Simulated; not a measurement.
# C10H14O: a spread of methods and bases, part 2 of 2

Gaussian basis; the settings change from run to run. Earlier steps stand in the parts before.

## 7. wB97X/def2-SVP

File in.yaml:

```yaml
crystal:
  periodic: [false, false, false]
  atoms:
    - {symbol: C, position_ang: [1.432901, -1.854193, 0.149694]}
    - {symbol: C, position_ang: [0.054083, -1.262032, 0.457925]}
    - {symbol: C, position_ang: [-0.168935, -1.260575, 1.973556]}
    - {symbol: C, position_ang: [-1.003410, -2.156785, -0.179813]}
    - {symbol: C, position_ang: [-0.012616, 0.167101, -0.065198]}
    - {symbol: C, position_ang: [0.884224, 1.127122, 0.408130]}
    - {symbol: C, position_ang: [0.863781, 2.435304, -0.033259]}
    - {symbol: C, position_ang: [-0.073508, 2.829280, -0.980471]}
    - {symbol: O, position_ang: [-0.058923, 4.124583, -1.386681]}
    - {symbol: C, position_ang: [-0.975425, 1.897286, -1.467546]}
    - {symbol: C, position_ang: [-0.939095, 0.586198, -1.011124]}
    - {symbol: H, position_ang: [1.499773, -2.879045, 0.526022]}
    - {symbol: H, position_ang: [2.233060, -1.274883, 0.614694]}
    - {symbol: H, position_ang: [1.616011, -1.872432, -0.927380]}
    - {symbol: H, position_ang: [-0.116822, -2.279748, 2.367244]}
    - {symbol: H, position_ang: [-1.149682, -0.847501, 2.221482]}
    - {symbol: H, position_ang: [0.585135, -0.663747, 2.490581]}
    - {symbol: H, position_ang: [-0.918141, -3.168717, 0.223452]}
    - {symbol: H, position_ang: [-2.015262, -1.801191, 0.030416]}
    - {symbol: H, position_ang: [-0.879374, -2.221211, -1.263769]}
    - {symbol: H, position_ang: [1.627016, 0.849365, 1.147870]}
    - {symbol: H, position_ang: [1.568220, 3.165864, 0.346143]}
    - {symbol: H, position_ang: [-0.752943, 4.258002, -2.037953]}
    - {symbol: H, position_ang: [-1.713846, 2.191102, -2.208450]}
    - {symbol: H, position_ang: [-1.659620, -0.113247, -1.415263]}
basis:
  gaussian: {orbitals: def2-SVP}
hamiltonian: {xc: {name: wB97X}}
output: {forces: true}
```

Run with:

```
> dft run in.yaml --threads 4 --pin off --events-out ev --progress --plain --max-ram 66560MiB --backend cpu
```

Log:

```text
Functional definition: wB97X
  name "wB97X"
  cite "Chai & Head-Gordon, J. Chem. Phys. 128, 084106 (2008) doi:10.1063/1.2834918"
  cite "Becke, J. Chem. Phys. 107, 8554 (1997) doi:10.1063/1.475007"
  parameter omega = 0.3/bohr
  parameter cx = 0.157706
  parameter cx1 = 0.726479
  parameter cx2 = 1.04760
  parameter cx3 = -5.70635
  parameter cx4 = 13.2794
  parameter css1 = -4.33879
  parameter css2 = 18.2308
  parameter css3 = -31.7430
  parameter css4 = 17.2901
  parameter cos1 = 2.37031
  parameter cos2 = -11.3995
  parameter cos3 = 6.58405
  parameter cos4 = -3.78132
  # The coefficients of nought are those of the uniform gas.
  exchange = spin_sum(e_x_unif_sr(omega)*poly(b97_u_x, 1 - cx, cx1, cx2, cx3, cx4)) + cx*exact_x_sr(omega)
      + exact_x_lr(omega)
  correlation = spin_sum(e_c_pw_same_spin*poly(b97_u_same, 1, css1, css2, css3, css4))
      + integral(e_c_pw_opposite_spin*poly(b97_u_opposite, 1, cos1, cos2, cos3, cos4))
2308 factors; integrals over basis functions are off by at most 1.5e-3 eV
597 factors; integrals over basis functions are off by at most 7.2e-6 eV
mean field evaluation 1: about -12626.1365 eV, gradient 5.4e1 eV
mean field evaluation 2: about -12630.1079 eV, gradient 3.8e1 eV
mean field evaluation 4: about -12633.0596 eV, gradient 2.7e0 eV
mean field evaluation 8: about -12633.4638 eV, gradient 1.3e-1 eV
mean field evaluation 16: about -12633.4638 eV, gradient 5.3e-4 eV
mean field -12633.46382368 eV, -464.2712322509 hartree, gradient 2.7e-5 eV, S^2 0.000000; 0 other end points of the search recorded, 0 dependent functions left out
the calculation of the forces begins
reference -12633.46378517 eV, -464.2712308357 hartree; 41, 41 occupied and 183, 183 virtual orbitals, 2308 factors
Total energy: -12633.46378517 eV, -464.2712308357 hartree
Atom 0 at     1.432901    -1.854193     0.149694 Å, force    -0.147300     0.047337     0.030749 eV/Å
Atom 1 at     0.054083    -1.262032     0.457925 Å, force     0.041111    -0.110163     0.070206 eV/Å
Atom 2 at    -0.168935    -1.260575     1.973556 Å, force     0.017628    -0.011919    -0.156523 eV/Å
Atom 3 at    -1.003410    -2.156785    -0.179813 Å, force     0.079356     0.059161     0.050795 eV/Å
Atom 4 at    -0.012616     0.167101    -0.065198 Å, force    -0.034495    -0.120033     0.011688 eV/Å
Atom 5 at     0.884224     1.127122     0.408130 Å, force     0.036093     0.029234     0.023147 eV/Å
Atom 6 at     0.863781     2.435304    -0.033259 Å, force     0.061814    -0.033662     0.063494 eV/Å
Atom 7 at    -0.073508     2.829280    -0.980471 Å, force    -0.007305     0.502630    -0.167563 eV/Å
Atom 8 at    -0.058923     4.124583    -1.386681 Å, force     0.012991    -0.070600     0.032765 eV/Å
Atom 9 at    -0.975425     1.897286    -1.467546 Å, force    -0.040319     0.029286    -0.044737 eV/Å
Atom 10 at    -0.939095     0.586198    -1.011124 Å, force    -0.022932    -0.033380    -0.013029 eV/Å
Atom 11 at     1.499773    -2.879045     0.526022 Å, force     0.039812    -0.280957     0.095963 eV/Å
Atom 12 at     2.233060    -1.274883     0.614694 Å, force     0.243488     0.152247     0.129744 eV/Å
Atom 13 at     1.616011    -1.872432    -0.927380 Å, force     0.062956    -0.010244    -0.302312 eV/Å
Atom 14 at    -0.116822    -2.279748     2.367244 Å, force     0.011502    -0.270613     0.127896 eV/Å
Atom 15 at    -1.149682    -0.847501     2.221482 Å, force    -0.274606     0.114501     0.082479 eV/Å
Atom 16 at     0.585135    -0.663747     2.490581 Å, force     0.210474     0.163434     0.167007 eV/Å
Atom 17 at    -0.918141    -3.168717     0.223452 Å, force     0.005172    -0.287623     0.098191 eV/Å
Atom 18 at    -2.015262    -1.801191     0.030416 Å, force    -0.279629     0.087515     0.047570 eV/Å
Atom 19 at    -0.879374    -2.221211    -1.263769 Å, force     0.021267    -0.023300    -0.295332 eV/Å
Atom 20 at     1.627016     0.849365     1.147870 Å, force     0.252027    -0.091583     0.249869 eV/Å
Atom 21 at     1.568220     3.165864     0.346143 Å, force     0.207025     0.245622     0.101842 eV/Å
Atom 22 at    -0.752943     4.258002    -2.037953 Å, force    -0.036998     0.025497    -0.040117 eV/Å
Atom 23 at    -1.713846     2.191102    -2.208450 Å, force    -0.220093     0.095674    -0.223641 eV/Å
Atom 24 at    -1.659620    -0.113247    -1.415263 Å, force    -0.239039    -0.208060    -0.140148 eV/Å
Dipole moment:    -0.207791    -0.102648    -0.148646 e Å
```

Wall time 13 s (4 threads of AMD EPYC 7R13, shared host); peak memory 1.1 GiB.

Largest force 0.530 eV/Å, dipole 1.32 D.

## 8. PBE/aug-cc-pVDZ

Options: charge -1, multiplicity 2, finite nuclei, D3(BJ) dispersion.

in.yaml: that of step 7 with these lines changed.

```diff
@@ -29,4 +29,5 @@
 basis:
-  gaussian: {orbitals: def2-SVP}
-hamiltonian: {xc: {name: wB97X}}
-output: {forces: true}
+  gaussian: {orbitals: aug-cc-pVDZ, nuclear_model: gaussian}
+total_charge: -1
+magnetization: {spin_polarized: true, initial_magnetization: 1}
+hamiltonian: {xc: {name: PBE}, dispersion: d3bj}
```

Run with:

```
> dft run in.yaml --threads 4 --pin off --events-out ev --progress --plain --max-ram 66560MiB --backend cuda --devices 0, --max-vram 37GiB
```

Log:

```text
Functional definition: PBE
  name "PBE"
  cite "Perdew, Burke & Ernzerhof, Phys. Rev. Lett. 77, 3865 (1996) doi:10.1103/PhysRevLett.77.3865"
  parent pbe
  parameter kappa = 0.804
  parameter beta = 0.06672455060314922
  exchange = pbe_x(kappa = kappa, mu = beta*pi^2/3)
  correlation = pbe_c(beta = beta)
3367 factors; their error is unknown
mean field evaluation 1: about -12597.8964 eV, gradient 7.7e1 eV
mean field evaluation 2: about -12045.8932 eV, gradient 2.7e2 eV
mean field evaluation 4: about -12623.1087 eV, gradient 3.6e1 eV
mean field evaluation 8: about -12630.5182 eV, gradient 2.0e0 eV
mean field evaluation 16: about -12630.5847 eV, gradient 3.1e-1 eV
mean field evaluation 32: about -12630.4837 eV, gradient 9.2e-4 eV
mean field evaluation 64: about -12630.4264 eV, gradient 9.3e-1 eV
mean field evaluation 96: about -12630.0426 eV, gradient 9.2e-1 eV
mean field -12630.48371423 eV, -464.1617152485 hartree, gradient 1.3e-5 eV, S^2 0.750103; 10 other end points of the search recorded, 0 dependent functions left out
reference -12630.48376957 eV, -464.1617172821 hartree; 42, 41 occupied and 337, 338 virtual orbitals, 3367 factors
Total energy: -12631.23991465 eV, -464.1895051014 hartree
```

Wall time 33 s (1 × H100 (card shared with other runs) with 4 threads of AMD EPYC 7R13, shared host); peak host memory 1.2 GiB.

⟨S²⟩ 0.750.

## 9. BLYP/aug-cc-pVTZ

Options: unrestricted orbitals, atoms shaken by 0.08 Å.

File in.yaml:

```yaml
crystal:
  periodic: [false, false, false]
  atoms:
    - {symbol: C, position_ang: [1.494953, -1.948924, 0.067241]}
    - {symbol: C, position_ang: [0.007527, -1.265009, 0.541179]}
    - {symbol: C, position_ang: [-0.162158, -1.262674, 1.861384]}
    - {symbol: C, position_ang: [-0.870395, -2.243005, -0.339273]}
    - {symbol: C, position_ang: [-0.044336, 0.219446, -0.030975]}
    - {symbol: C, position_ang: [0.849843, 1.173358, 0.450096]}
    - {symbol: C, position_ang: [0.821056, 2.498544, -0.154484]}
    - {symbol: C, position_ang: [-0.149271, 2.843162, -1.063660]}
    - {symbol: O, position_ang: [0.008609, 4.057854, -1.434885]}
    - {symbol: C, position_ang: [-0.890459, 1.833663, -1.297419]}
    - {symbol: C, position_ang: [-0.852265, 0.500725, -1.068815]}
    - {symbol: H, position_ang: [1.554009, -2.957422, 0.613737]}
    - {symbol: H, position_ang: [2.112301, -1.259267, 0.687125]}
    - {symbol: H, position_ang: [1.585269, -1.806699, -1.038379]}
    - {symbol: H, position_ang: [-0.006883, -2.246396, 2.433561]}
    - {symbol: H, position_ang: [-1.339137, -0.696068, 2.228719]}
    - {symbol: H, position_ang: [0.612870, -0.554576, 2.557909]}
    - {symbol: H, position_ang: [-0.832616, -3.173238, 0.155948]}
    - {symbol: H, position_ang: [-1.978409, -1.739115, 0.051752]}
    - {symbol: H, position_ang: [-0.766511, -2.186098, -1.440624]}
    - {symbol: H, position_ang: [1.497871, 0.833426, 1.215981]}
    - {symbol: H, position_ang: [1.619341, 3.194641, 0.375959]}
    - {symbol: H, position_ang: [-0.642517, 4.242939, -2.113662]}
    - {symbol: H, position_ang: [-1.701476, 2.371091, -2.300828]}
    - {symbol: H, position_ang: [-1.804868, -0.031004, -1.416395]}
basis:
  gaussian: {orbitals: aug-cc-pVTZ}
magnetization: {spin_polarized: true, initial_magnetization: 0}
hamiltonian: {xc: {name: BLYP}}
output: {forces: true}
```

Launched as before.

Log:

```text
Functional definition: BLYP
  name "BLYP"
  cite "Becke, Phys. Rev. A 38, 3098 (1988) doi:10.1103/PhysRevA.38.3098"
  cite "Lee, Yang & Parr, Phys. Rev. B 37, 785 (1988) doi:10.1103/PhysRevB.37.785"
  parameter beta = 0.0042
  parameter a = 0.04918
  parameter b = 0.132
  parameter c = 0.2533
  parameter d = 0.349
  exchange = b88_x(beta = beta)
  correlation = lyp_c(a = a, b = b, c = c, d = d)
3085 factors; their error is unknown
mean field evaluation 1: about -12593.7235 eV, gradient 9.5e1 eV
mean field evaluation 2: about -12101.1838 eV, gradient 2.8e2 eV
mean field evaluation 4: about -12627.7165 eV, gradient 4.6e1 eV
mean field evaluation 8: about -12638.2278 eV, gradient 7.7e-1 eV
mean field evaluation 16: about -12638.1377 eV, gradient 8.8e-3 eV
mean field -12638.13771856 eV, -464.4429947195 hartree, gradient 4.0e-5 eV, S^2 0.000000; 0 other end points of the search recorded, 0 dependent functions left out
the calculation of the forces begins
reference -12638.13832878 eV, -464.4430171450 hartree; 41, 41 occupied and 787, 787 virtual orbitals, 3085 factors
Total energy: -12638.13832878 eV, -464.4430171450 hartree
Atom 0 at     1.494953    -1.948924     0.067241 Å, force    -0.774485     1.518725     2.711114 eV/Å
Atom 1 at     0.007527    -1.265009     0.541179 Å, force     2.837267    -0.472153    -9.410405 eV/Å
Atom 2 at    -0.162158    -1.262674     1.861384 Å, force    -1.864690     1.586884    10.687997 eV/Å
Atom 3 at    -0.870395    -2.243005    -0.339273 Å, force    -3.941761     3.845335     2.528417 eV/Å
Atom 4 at    -0.044336     0.219446    -0.030975 Å, force     1.624271    -3.568239     1.444237 eV/Å
Atom 5 at     0.849843     1.173358     0.450096 Å, force    -1.043406     1.903717    -1.980568 eV/Å
Atom 6 at     0.821056     2.498544    -0.154484 Å, force     4.084516    -1.906595     5.436777 eV/Å
Atom 7 at    -0.149271     2.843162    -1.063660 Å, force     5.548220    -0.019651     4.466228 eV/Å
Atom 8 at     0.008609     4.057854    -1.434885 Å, force    -0.870979     3.986946    -2.067147 eV/Å
Atom 9 at    -0.890459     1.833663    -1.297419 Å, force    -7.432517     0.724171    -8.126974 eV/Å
Atom 10 at    -0.852265     0.500725    -1.068815 Å, force    -3.585746     0.065793    -0.405590 eV/Å
Atom 11 at     1.554009    -2.957422     0.613737 Å, force     0.019252     0.969717    -1.503359 eV/Å
Atom 12 at     2.112301    -1.259267     0.687125 Å, force     0.749681    -0.571079    -0.974967 eV/Å
Atom 13 at     1.585269    -1.806699    -1.038379 Å, force     0.298201    -0.629894     1.025787 eV/Å
Atom 14 at    -0.006883    -2.246396     2.433561 Å, force    -0.720763     0.873405    -0.832757 eV/Å
Atom 15 at    -1.339137    -0.696068     2.228719 Å, force     3.007276    -1.847166    -0.912241 eV/Å
Atom 16 at     0.612870    -0.554576     2.557909 Å, force    -1.709087    -1.420942    -2.028361 eV/Å
Atom 17 at    -0.832616    -3.173238     0.155948 Å, force     0.055012    -1.496355    -0.065681 eV/Å
Atom 18 at    -1.978409    -1.739115     0.051752 Å, force     1.907547    -1.801951    -1.703146 eV/Å
Atom 19 at    -0.766511    -2.186098    -1.440624 Å, force     0.080038    -0.173985     0.784067 eV/Å
Atom 20 at     1.497871     0.833426     1.215981 Å, force     0.895575     0.428345     0.670783 eV/Å
Atom 21 at     1.619341     3.194641     0.375959 Å, force    -1.686566    -0.795033    -1.605562 eV/Å
Atom 22 at    -0.642517     4.242939    -2.113662 Å, force    -0.665434     0.658732    -0.856407 eV/Å
Atom 23 at    -1.701476     2.371091    -2.300828 Å, force     1.317577    -1.941039     2.300854 eV/Å
Atom 24 at    -1.804868    -0.031004    -1.416395 Å, force     1.871002     0.082312     0.416905 eV/Å
Dipole moment:    -0.053980    -0.053025    -0.099389 e Å
```

It took 20 s on 1 × H100 (card shared with other runs) with 4 threads of AMD EPYC 7R13, shared host; peak host memory 1.6 GiB.

Largest force 11.037 eV/Å, dipole 0.60 D, ⟨S²⟩ 0.000.

## 10. B2PLYP/x2c-TZVPPall

Set apart from the defaults: unrestricted orbitals.

File in.yaml:

```yaml
crystal:
  periodic: [false, false, false]
  atoms:
    - {symbol: C, position_ang: [1.432901, -1.854193, 0.149694]}
    - {symbol: C, position_ang: [0.054083, -1.262032, 0.457925]}
    - {symbol: C, position_ang: [-0.168935, -1.260575, 1.973556]}
    - {symbol: C, position_ang: [-1.003410, -2.156785, -0.179813]}
    - {symbol: C, position_ang: [-0.012616, 0.167101, -0.065198]}
    - {symbol: C, position_ang: [0.884224, 1.127122, 0.408130]}
    - {symbol: C, position_ang: [0.863781, 2.435304, -0.033259]}
    - {symbol: C, position_ang: [-0.073508, 2.829280, -0.980471]}
    - {symbol: O, position_ang: [-0.058923, 4.124583, -1.386681]}
    - {symbol: C, position_ang: [-0.975425, 1.897286, -1.467546]}
    - {symbol: C, position_ang: [-0.939095, 0.586198, -1.011124]}
    - {symbol: H, position_ang: [1.499773, -2.879045, 0.526022]}
    - {symbol: H, position_ang: [2.233060, -1.274883, 0.614694]}
    - {symbol: H, position_ang: [1.616011, -1.872432, -0.927380]}
    - {symbol: H, position_ang: [-0.116822, -2.279748, 2.367244]}
    - {symbol: H, position_ang: [-1.149682, -0.847501, 2.221482]}
    - {symbol: H, position_ang: [0.585135, -0.663747, 2.490581]}
    - {symbol: H, position_ang: [-0.918141, -3.168717, 0.223452]}
    - {symbol: H, position_ang: [-2.015262, -1.801191, 0.030416]}
    - {symbol: H, position_ang: [-0.879374, -2.221211, -1.263769]}
    - {symbol: H, position_ang: [1.627016, 0.849365, 1.147870]}
    - {symbol: H, position_ang: [1.568220, 3.165864, 0.346143]}
    - {symbol: H, position_ang: [-0.752943, 4.258002, -2.037953]}
    - {symbol: H, position_ang: [-1.713846, 2.191102, -2.208450]}
    - {symbol: H, position_ang: [-1.659620, -0.113247, -1.415263]}
basis:
  gaussian: {orbitals: x2c-TZVPPall}
magnetization: {spin_polarized: true, initial_magnetization: 0}
hamiltonian: {xc: {name: B2PLYP}}
output: {forces: true}
```

Same command.

Log:

```text
Functional definition: B2PLYP
  name "B2PLYP"
  cite "Grimme, J. Chem. Phys. 124, 034108 (2006) doi:10.1063/1.2148954"
  cite "Becke, Phys. Rev. A 38, 3098 (1988) doi:10.1103/PhysRevA.38.3098"
  cite "Lee, Yang & Parr, Phys. Rev. B 37, 785 (1988) doi:10.1103/PhysRevB.37.785"
  parameter a = 0.53
  parameter c = 0.27
  exchange = (1 - a)*b88_x + a*exact_x
  correlation = (1 - c)*lyp_c + c*(mp2_os + mp2_ss)
3202 factors; integrals over basis functions are off by at most 1.2e-3 eV
mean field evaluation 1: about -12614.9687 eV, gradient 5.3e1 eV
mean field evaluation 2: about -12615.3057 eV, gradient 5.3e1 eV
mean field evaluation 4: about -12627.9087 eV, gradient 6.6e0 eV
mean field evaluation 8: about -12628.1335 eV, gradient 5.4e-1 eV
mean field evaluation 16: about -12628.1348 eV, gradient 6.8e-4 eV
mean field -12628.13484938 eV, -464.0753960574 hartree, gradient 3.8e-6 eV, S^2 0.000000; 2 other end points of the search recorded, 0 dependent functions left out
11 core orbitals not correlated: weight in the atoms' cores, before any rotation towards them, 1.000 or more for the frozen orbitals, at most 0.000 for the correlated occupied ones
reference -12628.13509429 eV, -464.0754050577 hartree; 30, 30 occupied and 496, 496 virtual orbitals, 3202 factors
second order -62.43800801 eV of doubles, -0.00000000 eV of singles
the calculation of the forces begins
mean field evaluation 32: about -12627.8521 eV, gradient 5.8e-1 eV
Total energy: -12644.99335645 eV, -464.6949347652 hartree
Relativity: scalar
Atom 0 at     1.432901    -1.854193     0.149694 Å, force     0.234877    -0.108544    -0.040275 eV/Å
Atom 1 at     0.054083    -1.262032     0.457925 Å, force     0.001357     0.015592    -0.005552 eV/Å
Atom 2 at    -0.168935    -1.260575     1.973556 Å, force    -0.028246    -0.009044     0.259755 eV/Å
Atom 3 at    -1.003410    -2.156785    -0.179813 Å, force    -0.181709    -0.174143    -0.102644 eV/Å
Atom 4 at    -0.012616     0.167101    -0.065198 Å, force     0.000152    -0.078561     0.028232 eV/Å
Atom 5 at     0.884224     1.127122     0.408130 Å, force     0.237323    -0.079736     0.234519 eV/Å
Atom 6 at     0.863781     2.435304    -0.033259 Å, force     0.184814     0.250343     0.079173 eV/Å
Atom 7 at    -0.073508     2.829280    -0.980471 Å, force    -0.014204    -0.196460     0.052438 eV/Å
Atom 8 at    -0.058923     4.124583    -1.386681 Å, force    -0.009896     0.381919    -0.133507 eV/Å
Atom 9 at    -0.975425     1.897286    -1.467546 Å, force    -0.198320     0.105369    -0.207638 eV/Å
Atom 10 at    -0.939095     0.586198    -1.011124 Å, force    -0.237343    -0.213208    -0.141914 eV/Å
Atom 11 at     1.499773    -2.879045     0.526022 Å, force     0.002698     0.082348    -0.035631 eV/Å
Atom 12 at     2.233060    -1.274883     0.614694 Å, force    -0.065969    -0.060796    -0.043965 eV/Å
Atom 13 at     1.616011    -1.872432    -0.927380 Å, force    -0.010966    -0.004308     0.090338 eV/Å
Atom 14 at    -0.116822    -2.279748     2.367244 Å, force    -0.007669     0.086042    -0.024320 eV/Å
Atom 15 at    -1.149682    -0.847501     2.221482 Å, force     0.081356    -0.038916    -0.014352 eV/Å
Atom 16 at     0.585135    -0.663747     2.490581 Å, force    -0.071927    -0.059679    -0.037118 eV/Å
Atom 17 at    -0.918141    -3.168717     0.223452 Å, force    -0.011673     0.080816    -0.036187 eV/Å
Atom 18 at    -2.015262    -1.801191     0.030416 Å, force     0.090045    -0.040978    -0.024156 eV/Å
Atom 19 at    -0.879374    -2.221211    -1.263769 Å, force    -0.018859    -0.000310     0.099872 eV/Å
Atom 20 at     1.627016     0.849365     1.147870 Å, force    -0.075378     0.043684    -0.080287 eV/Å
Atom 21 at     1.568220     3.165864     0.346143 Å, force    -0.068646    -0.072381    -0.036302 eV/Å
Atom 22 at    -0.752943     4.258002    -2.037953 Å, force     0.017879     0.019207     0.009911 eV/Å
Atom 23 at    -1.713846     2.191102    -2.208450 Å, force     0.075145    -0.024224     0.073412 eV/Å
Atom 24 at    -1.659620    -0.113247    -1.415263 Å, force     0.075158     0.095966     0.036200 eV/Å
Dipole moment:    -0.198059    -0.110007    -0.137739 e Å
```

Wall time 35 s (1 × H100 (card shared with other runs) with 4 threads of AMD EPYC 7R13, shared host); peak host memory 5.2 GiB.

Largest force 0.405 eV/Å, dipole 1.27 D, ⟨S²⟩ 0.000.

## 11. All runs side by side

```csv
level,charge,multiplicity,geometry,functions,energy (eV),time
PBE0/def2-TZVPD,0,1,relaxed,536,-12635.403,3.7 s
SPW92/aug-cc-pVTZ,-1,2,scaled,828,-12529.356,53 s
PBE-QIDH/6-31++G**,0,1,relaxed,293,-12626.870,12 s
r2SCAN50/aug-cc-pVTZ,0,1,relaxed,828,-12640.588,12 s
B97M-V/def2-TZVPP,1,2,relaxed,537,-12642.826,15 s
wB97X/def2-SVP,0,1,relaxed,224,-12633.464,13 s
PBE/aug-cc-pVDZ,-1,2,relaxed,379,-12631.240,33 s
BLYP/aug-cc-pVTZ,0,1,shaken,828,-12638.138,20 s
B2PLYP/x2c-TZVPPall,0,1,relaxed,537,-12644.993,35 s
```

## 12. Summary of results

This closing draws on all 2 parts.

| quantity | value |
| --- | --- |
| runs | 9 |
| quickest | PBE0/def2-TZVPD, 3.7 s |
| slowest | SPW92/aug-cc-pVTZ, 53 s |
| spread of total energies, same state and geometry | 18.1 eV |
| dipole, same state and geometry | 1.27 to 1.34 D |

In words: Run time spans a factor of 14, from PBE0/def2-TZVPD to SPW92/aug-cc-pVTZ. The jobs differ in tasks and options as well as level. The totals spread over 18 eV; they can't be compared across methods or bases. At the PBE0-D4/def2-TZVP geometry and in the same state, the sound runs without point charges leave forces up to 0.78 eV/Å (r2SCAN50/aug-cc-pVTZ), against 11.0 eV/Å where the atoms were moved. At that geometry and state the dipole changes by 5 % between the lowest and highest value.
